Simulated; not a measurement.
# ZrH2 (triplet): PBE0, B3LYP, wB97M-V over a scan of the scale of all distances, def2-SVP, part 2 of 3


### 9 PBE0, 2.404

in.yaml

```yaml
crystal:
  periodic: [false, false, false]
  atoms:
    - {symbol: Zr, position_ang: [0.000000, 0.000000, 0.000000]}
    - {symbol: H, position_ang: [0.000000, 0.000000, -4.719773]}
    - {symbol: H, position_ang: [0.000000, 0.000000, 4.719773]}
basis:
  gaussian: {orbitals: def2-SVP}
magnetization: {spin_polarized: true, initial_magnetization: 2}
hamiltonian: {xc: {name: PBE0}}
output: {orbitals: {seedname: orbitals}}
```

The run is started by

```console
> dft run in.yaml --threads 1 --pin off --events-out ev --progress --plain --max-ram 2393MiB
```

Standard output, shortened:

```text
Functional definition: PBE0
  name "PBE0"
  cite "Adamo & Barone, J. Chem. Phys. 110, 6158 (1999) doi:10.1063/1.478522"
  cite "Perdew, Burke & Ernzerhof, Phys. Rev. Lett. 77, 3865 (1996) doi:10.1103/PhysRevLett.77.3865"
  parent pbe
[...]
432 factors; integrals over basis functions are off by at most 5.1e-4 eV
[...]
mean field -1302.63457774 eV, -47.8709377743 hartree, gradient 3.0e-6 eV, S^2 3.222276; 26 other end points of the search recorded, 0 dependent functions left out
reference -1302.63461800 eV, -47.8709392540 hartree; 8, 6 occupied and 33, 35 virtual orbitals, 432 factors
Total energy: -1302.63461800 eV, -47.8709392540 hartree
```

It took 88 s on 1 thread of Arm Neoverse V1, shared host.

From the report: ⟨S²⟩ of the determinant 3.222 (pure triplet: 2.00). The determinant is far from a pure spin state, so its energy mixes those of several spin states (harmless only where they are near-degenerate, as at dissociation).

From 1.000: +5.138 eV.

### 10 B3LYP, 0.873

in.yaml

```yaml
crystal:
  periodic: [false, false, false]
  atoms:
    - {symbol: Zr, position_ang: [0.000000, 0.000000, 0.000000]}
    - {symbol: H, position_ang: [0.000000, 0.000000, -1.713961]}
    - {symbol: H, position_ang: [0.000000, 0.000000, 1.713961]}
basis:
  gaussian: {orbitals: def2-SVP}
magnetization: {spin_polarized: true, initial_magnetization: 2}
hamiltonian: {xc: {name: B3LYP}}
```

Launched as before.

Standard output, shortened:

```text
Functional definition: B3LYP
  name "B3LYP"
  cite "Stephens, Devlin, Chabalowski & Frisch, J. Phys. Chem. 98, 11623 (1994) doi:10.1021/j100096a001"
  cite "Becke, Phys. Rev. A 38, 3098 (1988) doi:10.1103/PhysRevA.38.3098"
  cite "Lee, Yang & Parr, Phys. Rev. B 37, 785 (1988) doi:10.1103/PhysRevB.37.785"
  cite "Vosko, Wilk & Nusair, Can. J. Phys. 58, 1200 (1980) doi:10.1139/p80-159"
[...]
438 factors; their error is unknown
[...]
mean field -1308.08293047 eV, -48.0711610442 hartree, gradient 9.3e-6 eV, S^2 2.001405; 7 other end points of the search recorded, 0 dependent functions left out
reference -1308.08313101 eV, -48.0711684139 hartree; 8, 6 occupied and 33, 35 virtual orbitals, 438 factors
Total energy: -1308.08313101 eV, -48.0711684139 hartree
```

Wall time 4.3 s (1 thread of Arm Neoverse V1, shared host).

From the report: ⟨S²⟩ of the determinant 2.001 (pure triplet: 2.00).

### 11 B3LYP, 1.000

in.yaml

```yaml
crystal:
  periodic: [false, false, false]
  atoms:
    - {symbol: Zr, position_ang: [0.000000, 0.000000, 0.000000]}
    - {symbol: H, position_ang: [0.000000, 0.000000, -1.963300]}
    - {symbol: H, position_ang: [0.000000, 0.000000, 1.963300]}
basis:
  gaussian: {orbitals: def2-SVP}
magnetization: {spin_polarized: true, initial_magnetization: 2}
hamiltonian: {xc: {name: B3LYP}}
```

Same command.

Standard output, shortened:

```text
Functional definition: B3LYP
  name "B3LYP"
  cite "Stephens, Devlin, Chabalowski & Frisch, J. Phys. Chem. 98, 11623 (1994) doi:10.1021/j100096a001"
  cite "Becke, Phys. Rev. A 38, 3098 (1988) doi:10.1103/PhysRevA.38.3098"
  cite "Lee, Yang & Parr, Phys. Rev. B 37, 785 (1988) doi:10.1103/PhysRevB.37.785"
  cite "Vosko, Wilk & Nusair, Can. J. Phys. 58, 1200 (1980) doi:10.1139/p80-159"
[...]
438 factors; their error is unknown
[...]
mean field -1308.88008640 eV, -48.1004559845 hartree, gradient 7.5e-6 eV, S^2 2.001900; 5 other end points of the search recorded, 0 dependent functions left out
reference -1308.88029596 eV, -48.1004636855 hartree; 8, 6 occupied and 33, 35 virtual orbitals, 438 factors
Total energy: -1308.88029596 eV, -48.1004636855 hartree
```

Run time: 4.6 s. Hardware: 1 thread of Arm Neoverse V1, shared host.

From the report: ⟨S²⟩ of the determinant 2.002 (pure triplet: 2.00).

### 12 B3LYP, 1.115

in.yaml

```yaml
crystal:
  periodic: [false, false, false]
  atoms:
    - {symbol: Zr, position_ang: [0.000000, 0.000000, 0.000000]}
    - {symbol: H, position_ang: [0.000000, 0.000000, -2.189079]}
    - {symbol: H, position_ang: [0.000000, 0.000000, 2.189079]}
basis:
  gaussian: {orbitals: def2-SVP}
magnetization: {spin_polarized: true, initial_magnetization: 2}
hamiltonian: {xc: {name: B3LYP}}
```

The command is unchanged.

Standard output, shortened:

```text
Functional definition: B3LYP
  name "B3LYP"
  cite "Stephens, Devlin, Chabalowski & Frisch, J. Phys. Chem. 98, 11623 (1994) doi:10.1021/j100096a001"
  cite "Becke, Phys. Rev. A 38, 3098 (1988) doi:10.1103/PhysRevA.38.3098"
  cite "Lee, Yang & Parr, Phys. Rev. B 37, 785 (1988) doi:10.1103/PhysRevB.37.785"
  cite "Vosko, Wilk & Nusair, Can. J. Phys. 58, 1200 (1980) doi:10.1139/p80-159"
[...]
438 factors; their error is unknown
[...]
mean field -1308.52375629 eV, -48.0873610945 hartree, gradient 8.2e-6 eV, S^2 2.002666; 4 other end points of the search recorded, 0 dependent functions left out
reference -1308.52397217 eV, -48.0873690279 hartree; 8, 6 occupied and 33, 35 virtual orbitals, 438 factors
Total energy: -1308.52397217 eV, -48.0873690279 hartree
```

Wall time 4.5 s (1 thread of Arm Neoverse V1, shared host).

From the report: ⟨S²⟩ of the determinant 2.003 (pure triplet: 2.00).

From 1.000: +0.356 eV.

### 13 B3LYP, 1.324

in.yaml

```yaml
crystal:
  periodic: [false, false, false]
  atoms:
    - {symbol: Zr, position_ang: [0.000000, 0.000000, 0.000000]}
    - {symbol: H, position_ang: [0.000000, 0.000000, -2.599409]}
    - {symbol: H, position_ang: [0.000000, 0.000000, 2.599409]}
basis:
  gaussian: {orbitals: def2-SVP}
magnetization: {spin_polarized: true, initial_magnetization: 2}
hamiltonian: {xc: {name: B3LYP}}
```

Launched as before.

Standard output, shortened:

```text
Functional definition: B3LYP
  name "B3LYP"
  cite "Stephens, Devlin, Chabalowski & Frisch, J. Phys. Chem. 98, 11623 (1994) doi:10.1021/j100096a001"
  cite "Becke, Phys. Rev. A 38, 3098 (1988) doi:10.1103/PhysRevA.38.3098"
  cite "Lee, Yang & Parr, Phys. Rev. B 37, 785 (1988) doi:10.1103/PhysRevB.37.785"
  cite "Vosko, Wilk & Nusair, Can. J. Phys. 58, 1200 (1980) doi:10.1139/p80-159"
[...]
438 factors; their error is unknown
[...]
mean field -1306.96428488 eV, -48.0300515770 hartree, gradient 5.4e-6 eV, S^2 2.006707; 8 other end points of the search recorded, 0 dependent functions left out
reference -1306.96451198 eV, -48.0300599229 hartree; 8, 6 occupied and 33, 35 virtual orbitals, 438 factors
Total energy: -1306.96451198 eV, -48.0300599229 hartree
```

Wall time 7.5 s (1 thread of Arm Neoverse V1, shared host).

From the report: ⟨S²⟩ of the determinant 2.007 (pure triplet: 2.00).

From 1.000: +1.916 eV.

### 14 B3LYP, 1.519

in.yaml

```yaml
crystal:
  periodic: [false, false, false]
  atoms:
    - {symbol: Zr, position_ang: [0.000000, 0.000000, 0.000000]}
    - {symbol: H, position_ang: [0.000000, 0.000000, -2.982253]}
    - {symbol: H, position_ang: [0.000000, 0.000000, 2.982253]}
basis:
  gaussian: {orbitals: def2-SVP}
magnetization: {spin_polarized: true, initial_magnetization: 2}
hamiltonian: {xc: {name: B3LYP}}
```

The command is unchanged.

Standard output, shortened:

```text
Functional definition: B3LYP
  name "B3LYP"
  cite "Stephens, Devlin, Chabalowski & Frisch, J. Phys. Chem. 98, 11623 (1994) doi:10.1021/j100096a001"
  cite "Becke, Phys. Rev. A 38, 3098 (1988) doi:10.1103/PhysRevA.38.3098"
  cite "Lee, Yang & Parr, Phys. Rev. B 37, 785 (1988) doi:10.1103/PhysRevB.37.785"
  cite "Vosko, Wilk & Nusair, Can. J. Phys. 58, 1200 (1980) doi:10.1139/p80-159"
[...]
438 factors; their error is unknown
[...]
mean field -1305.39705013 eV, -47.9724567625 hartree, gradient 4.0e-6 eV, S^2 2.028539; 21 other end points of the search recorded, 0 dependent functions left out
reference -1305.39728787 eV, -47.9724654993 hartree; 8, 6 occupied and 33, 35 virtual orbitals, 438 factors
Total energy: -1305.39728787 eV, -47.9724654993 hartree
```

Run time: 22 s. Hardware: 1 thread of Arm Neoverse V1, shared host.

From the report: ⟨S²⟩ of the determinant 2.029 (pure triplet: 2.00).

From 1.000: +3.483 eV.

### 15 B3LYP, 1.770

in.yaml

```yaml
crystal:
  periodic: [false, false, false]
  atoms:
    - {symbol: Zr, position_ang: [0.000000, 0.000000, 0.000000]}
    - {symbol: H, position_ang: [0.000000, 0.000000, -3.475041]}
    - {symbol: H, position_ang: [0.000000, 0.000000, 3.475041]}
basis:
  gaussian: {orbitals: def2-SVP}
magnetization: {spin_polarized: true, initial_magnetization: 2}
hamiltonian: {xc: {name: B3LYP}}
```

The command is unchanged.

Standard output, shortened:

```text
Functional definition: B3LYP
  name "B3LYP"
  cite "Stephens, Devlin, Chabalowski & Frisch, J. Phys. Chem. 98, 11623 (1994) doi:10.1021/j100096a001"
  cite "Becke, Phys. Rev. A 38, 3098 (1988) doi:10.1103/PhysRevA.38.3098"
  cite "Lee, Yang & Parr, Phys. Rev. B 37, 785 (1988) doi:10.1103/PhysRevB.37.785"
  cite "Vosko, Wilk & Nusair, Can. J. Phys. 58, 1200 (1980) doi:10.1139/p80-159"
[...]
438 factors; their error is unknown
[...]
mean field -1304.23520463 eV, -47.9297597277 hartree, gradient 3.2e-6 eV, S^2 2.808205; 39 other end points of the search recorded, 0 dependent functions left out
reference -1304.23545538 eV, -47.9297689425 hartree; 8, 6 occupied and 33, 35 virtual orbitals, 438 factors
Total energy: -1304.23545538 eV, -47.9297689425 hartree
```

Run time: 56 s. Hardware: 1 thread of Arm Neoverse V1, shared host.

From the report: ⟨S²⟩ of the determinant 2.808 (pure triplet: 2.00). The determinant is far from a pure spin state, so its energy mixes those of several spin states (harmless only where they are near-degenerate, as at dissociation).

From 1.000: +4.645 eV.

### 16 B3LYP, 1.972

in.yaml

```yaml
crystal:
  periodic: [false, false, false]
  atoms:
    - {symbol: Zr, position_ang: [0.000000, 0.000000, 0.000000]}
    - {symbol: H, position_ang: [0.000000, 0.000000, -3.871628]}
    - {symbol: H, position_ang: [0.000000, 0.000000, 3.871628]}
basis:
  gaussian: {orbitals: def2-SVP}
magnetization: {spin_polarized: true, initial_magnetization: 2}
hamiltonian: {xc: {name: B3LYP}}
```

Launched as before.

Standard output, shortened:

```text
Functional definition: B3LYP
  name "B3LYP"
  cite "Stephens, Devlin, Chabalowski & Frisch, J. Phys. Chem. 98, 11623 (1994) doi:10.1021/j100096a001"
  cite "Becke, Phys. Rev. A 38, 3098 (1988) doi:10.1103/PhysRevA.38.3098"
  cite "Lee, Yang & Parr, Phys. Rev. B 37, 785 (1988) doi:10.1103/PhysRevB.37.785"
  cite "Vosko, Wilk & Nusair, Can. J. Phys. 58, 1200 (1980) doi:10.1139/p80-159"
[...]
438 factors; their error is unknown
[...]
mean field -1303.88173296 eV, -47.9167698833 hartree, gradient 2.2e-6 eV, S^2 2.956749; 36 other end points of the search recorded, 0 dependent functions left out
reference -1303.88199642 eV, -47.9167795655 hartree; 8, 6 occupied and 33, 35 virtual orbitals, 438 factors
Total energy: -1303.88199642 eV, -47.9167795655 hartree
```

Wall time 77 s (1 thread of Arm Neoverse V1, shared host).

From the report: ⟨S²⟩ of the determinant 2.957 (pure triplet: 2.00). The determinant is far from a pure spin state, so its energy mixes those of several spin states (harmless only where they are near-degenerate, as at dissociation).

From 1.000: +4.998 eV.

### 17 B3LYP, 2.404

in.yaml

```yaml
crystal:
  periodic: [false, false, false]
  atoms:
    - {symbol: Zr, position_ang: [0.000000, 0.000000, 0.000000]}
    - {symbol: H, position_ang: [0.000000, 0.000000, -4.719773]}
    - {symbol: H, position_ang: [0.000000, 0.000000, 4.719773]}
basis:
  gaussian: {orbitals: def2-SVP}
magnetization: {spin_polarized: true, initial_magnetization: 2}
hamiltonian: {xc: {name: B3LYP}}
```

Same command.

Standard output, shortened:

```text
Functional definition: B3LYP
  name "B3LYP"
  cite "Stephens, Devlin, Chabalowski & Frisch, J. Phys. Chem. 98, 11623 (1994) doi:10.1021/j100096a001"
  cite "Becke, Phys. Rev. A 38, 3098 (1988) doi:10.1103/PhysRevA.38.3098"
  cite "Lee, Yang & Parr, Phys. Rev. B 37, 785 (1988) doi:10.1103/PhysRevB.37.785"
  cite "Vosko, Wilk & Nusair, Can. J. Phys. 58, 1200 (1980) doi:10.1139/p80-159"
[...]
438 factors; their error is unknown
[...]
mean field -1303.67879233 eV, -47.9093119530 hartree, gradient 2.3e-6 eV, S^2 3.001536; 29 other end points of the search recorded, 0 dependent functions left out
reference -1303.67907403 eV, -47.9093223052 hartree; 8, 6 occupied and 33, 35 virtual orbitals, 438 factors
Total energy: -1303.67907403 eV, -47.9093223052 hartree
```

It took 60 s on 1 thread of Arm Neoverse V1, shared host.

From the report: ⟨S²⟩ of the determinant 3.002 (pure triplet: 2.00). The determinant is far from a pure spin state, so its energy mixes those of several spin states (harmless only where they are near-degenerate, as at dissociation).

From 1.000: +5.201 eV.

### 18 wB97M-V, 0.873

in.yaml

```yaml
crystal:
  periodic: [false, false, false]
  atoms:
    - {symbol: Zr, position_ang: [0.000000, 0.000000, 0.000000]}
    - {symbol: H, position_ang: [0.000000, 0.000000, -1.713961]}
    - {symbol: H, position_ang: [0.000000, 0.000000, 1.713961]}
basis:
  gaussian: {orbitals: def2-SVP}
magnetization: {spin_polarized: true, initial_magnetization: 2}
hamiltonian: {xc: {name: wB97M-V}}
output: {forces: true, orbitals: {seedname: orbitals}}
```

Same command.

Standard output:

```text
Functional definition: wB97M-V
  name "wB97M-V"
  cite "Mardirossian & Head-Gordon, J. Chem. Phys. 144, 214110 (2016) doi:10.1063/1.4952647"
  cite "Becke, J. Chem. Phys. 107, 8554 (1997) doi:10.1063/1.475007"
  cite "Vydrov & Van Voorhis, J. Chem. Phys. 133, 244103 (2010) doi:10.1063/1.3521275"
  # Of w^i u^j: cxij and so on, Table III.
  parameter omega = 0.3/bohr
  parameter cx = 0.15
  parameter cx01 = 1.007
  parameter cx10 = 0.259
  parameter css00 = 0.443
  parameter css04 = -1.437
  parameter css10 = -4.535
  parameter css20 = -3.390
  parameter css43 = 4.278
  parameter cos00 = 1.000
  parameter cos10 = 1.358
  parameter cos20 = 2.924
  parameter cos21 = -8.812
  parameter cos60 = -1.390
  parameter cos61 = 9.142
  parameter b = 6.0
  parameter c = 0.01
  gx(w, u) = 1 - cx + cx01*u + cx10*w
  gss(w, u) = css00 + css04*u^4 + css10*w + css20*w^2 + css43*w^4*u^3
  gos(w, u) = cos00 + cos10*w + (cos20 + cos21*u)*w^2 + (cos60 + cos61*u)*w^6
  exchange = spin_sum(e_x_unif_sr(omega)*gx(b97_w, b97_u_x)) + cx*exact_x_sr(omega) + exact_x_lr(omega)
  correlation = spin_sum(e_c_pw_mod_same_spin*gss(b97_w, b97_u_same))
      + integral(e_c_pw_mod_opposite_spin*gos(b97_w_opposite, b97_u_opposite)) + vv10(b, c)
440 factors; integrals over basis functions are off by at most 6.7e-4 eV
128 factors; integrals over basis functions are off by at most 7.0e-5 eV
mean field evaluation 1: about -1303.1846 eV, gradient 1.1e1 eV
mean field evaluation 2: about -1304.0917 eV, gradient 2.3e0 eV
mean field evaluation 4: about -1304.1688 eV, gradient 5.4e-1 eV
mean field evaluation 8: about -1304.2372 eV, gradient 4.4e-1 eV
mean field evaluation 16: about -1304.3247 eV, gradient 1.9e-5 eV
mean field evaluation 32: about -1304.8234 eV, gradient 9.1e-4 eV
mean field -1304.82343644 eV, -47.9513768480 hartree, gradient 1.3e-5 eV, S^2 2.001190; 5 other end points of the search recorded, 0 dependent functions left out
the calculation of the forces begins
reference -1304.82348330 eV, -47.9513785701 hartree; 8, 6 occupied and 33, 35 virtual orbitals, 440 factors
Total energy: -1304.82348330 eV, -47.9513785701 hartree
Atom 0 at     0.000000     0.000000     0.000000 Å, force    -0.000000     0.000000     0.000000 eV/Å
Atom 1 at     0.000000     0.000000    -1.713961 Å, force    -0.000000    -0.000000    -3.631047 eV/Å
Atom 2 at     0.000000     0.000000     1.713961 Å, force     0.000000    -0.000000     3.631047 eV/Å
Dipole moment:    -0.000000     0.000000    -0.000000 e Å
```

It took 20 s on 1 thread of Arm Neoverse V1, shared host.

From the report: ⟨S²⟩ of the determinant 2.001 (pure triplet: 2.00).

### 19 wB97M-V, 1.000

in.yaml

```yaml
crystal:
  periodic: [false, false, false]
  atoms:
    - {symbol: Zr, position_ang: [0.000000, 0.000000, 0.000000]}
    - {symbol: H, position_ang: [0.000000, 0.000000, -1.963300]}
    - {symbol: H, position_ang: [0.000000, 0.000000, 1.963300]}
basis:
  gaussian: {orbitals: def2-SVP}
magnetization: {spin_polarized: true, initial_magnetization: 2}
hamiltonian: {xc: {name: wB97M-V}}
output: {orbitals: {seedname: orbitals}}
```

The command is unchanged.

Standard output, shortened:

```text
Functional definition: wB97M-V
  name "wB97M-V"
  cite "Mardirossian & Head-Gordon, J. Chem. Phys. 144, 214110 (2016) doi:10.1063/1.4952647"
  cite "Becke, J. Chem. Phys. 107, 8554 (1997) doi:10.1063/1.475007"
  cite "Vydrov & Van Voorhis, J. Chem. Phys. 133, 244103 (2010) doi:10.1063/1.3521275"
  # Of w^i u^j: cxij and so on, Table III.
[...]
  gx(w, u) = 1 - cx + cx01*u + cx10*w
[...]
      + integral(e_c_pw_mod_opposite_spin*gos(b97_w_opposite, b97_u_opposite)) + vv10(b, c)
423 factors; their error is unknown
128 factors; integrals over basis functions are off by at most 7.1e-5 eV
[...]
mean field -1305.60970158 eV, -47.9802715592 hartree, gradient 5.0e-7 eV, S^2 2.001277; 5 other end points of the search recorded, 0 dependent functions left out
reference -1305.60975152 eV, -47.9802733944 hartree; 8, 6 occupied and 33, 35 virtual orbitals, 423 factors
Total energy: -1305.60975152 eV, -47.9802733944 hartree
```

Wall time 29 s (1 thread of Arm Neoverse V1, shared host).

From the report: ⟨S²⟩ of the determinant 2.001 (pure triplet: 2.00).

### 20 wB97M-V, 1.115

in.yaml

```yaml
crystal:
  periodic: [false, false, false]
  atoms:
    - {symbol: Zr, position_ang: [0.000000, 0.000000, 0.000000]}
    - {symbol: H, position_ang: [0.000000, 0.000000, -2.189079]}
    - {symbol: H, position_ang: [0.000000, 0.000000, 2.189079]}
basis:
  gaussian: {orbitals: def2-SVP}
magnetization: {spin_polarized: true, initial_magnetization: 2}
hamiltonian: {xc: {name: wB97M-V}}
output: {orbitals: {seedname: orbitals}}
```

Launched as before.

Standard output:

```text
Functional definition: wB97M-V
  name "wB97M-V"
  cite "Mardirossian & Head-Gordon, J. Chem. Phys. 144, 214110 (2016) doi:10.1063/1.4952647"
  cite "Becke, J. Chem. Phys. 107, 8554 (1997) doi:10.1063/1.475007"
  cite "Vydrov & Van Voorhis, J. Chem. Phys. 133, 244103 (2010) doi:10.1063/1.3521275"
  # Of w^i u^j: cxij and so on, Table III.
  parameter omega = 0.3/bohr
  parameter cx = 0.15
  parameter cx01 = 1.007
  parameter cx10 = 0.259
  parameter css00 = 0.443
  parameter css04 = -1.437
  parameter css10 = -4.535
  parameter css20 = -3.390
  parameter css43 = 4.278
  parameter cos00 = 1.000
  parameter cos10 = 1.358
  parameter cos20 = 2.924
  parameter cos21 = -8.812
  parameter cos60 = -1.390
  parameter cos61 = 9.142
  parameter b = 6.0
  parameter c = 0.01
  gx(w, u) = 1 - cx + cx01*u + cx10*w
  gss(w, u) = css00 + css04*u^4 + css10*w + css20*w^2 + css43*w^4*u^3
  gos(w, u) = cos00 + cos10*w + (cos20 + cos21*u)*w^2 + (cos60 + cos61*u)*w^6
  exchange = spin_sum(e_x_unif_sr(omega)*gx(b97_w, b97_u_x)) + cx*exact_x_sr(omega) + exact_x_lr(omega)
  correlation = spin_sum(e_c_pw_mod_same_spin*gss(b97_w, b97_u_same))
      + integral(e_c_pw_mod_opposite_spin*gos(b97_w_opposite, b97_u_opposite)) + vv10(b, c)
423 factors; their error is unknown
128 factors; integrals over basis functions are off by at most 7.2e-5 eV
mean field evaluation 1: about -1303.1388 eV, gradient 1.0e1 eV
mean field evaluation 2: about -1304.2625 eV, gradient 4.1e0 eV
mean field evaluation 4: about -1304.4680 eV, gradient 7.3e-1 eV
mean field evaluation 8: about -1304.3399 eV, gradient 1.1e0 eV
mean field evaluation 16: about -1304.8416 eV, gradient 2.5e-5 eV
mean field evaluation 32: about -1305.2378 eV, gradient 4.8e-3 eV
mean field -1305.23781033 eV, -47.9666048078 hartree, gradient 3.6e-6 eV, S^2 2.001463; 4 other end points of the search recorded, 0 dependent functions left out
reference -1305.23786174 eV, -47.9666066969 hartree; 8, 6 occupied and 33, 35 virtual orbitals, 423 factors
Total energy: -1305.23786174 eV, -47.9666066969 hartree
```

Run time: 30 s. Hardware: 1 thread of Arm Neoverse V1, shared host; peak memory 0.25 GiB.

From the report: ⟨S²⟩ of the determinant 2.001 (pure triplet: 2.00).

From 1.000: +0.372 eV.

(Part 2 of 3 ends here.)
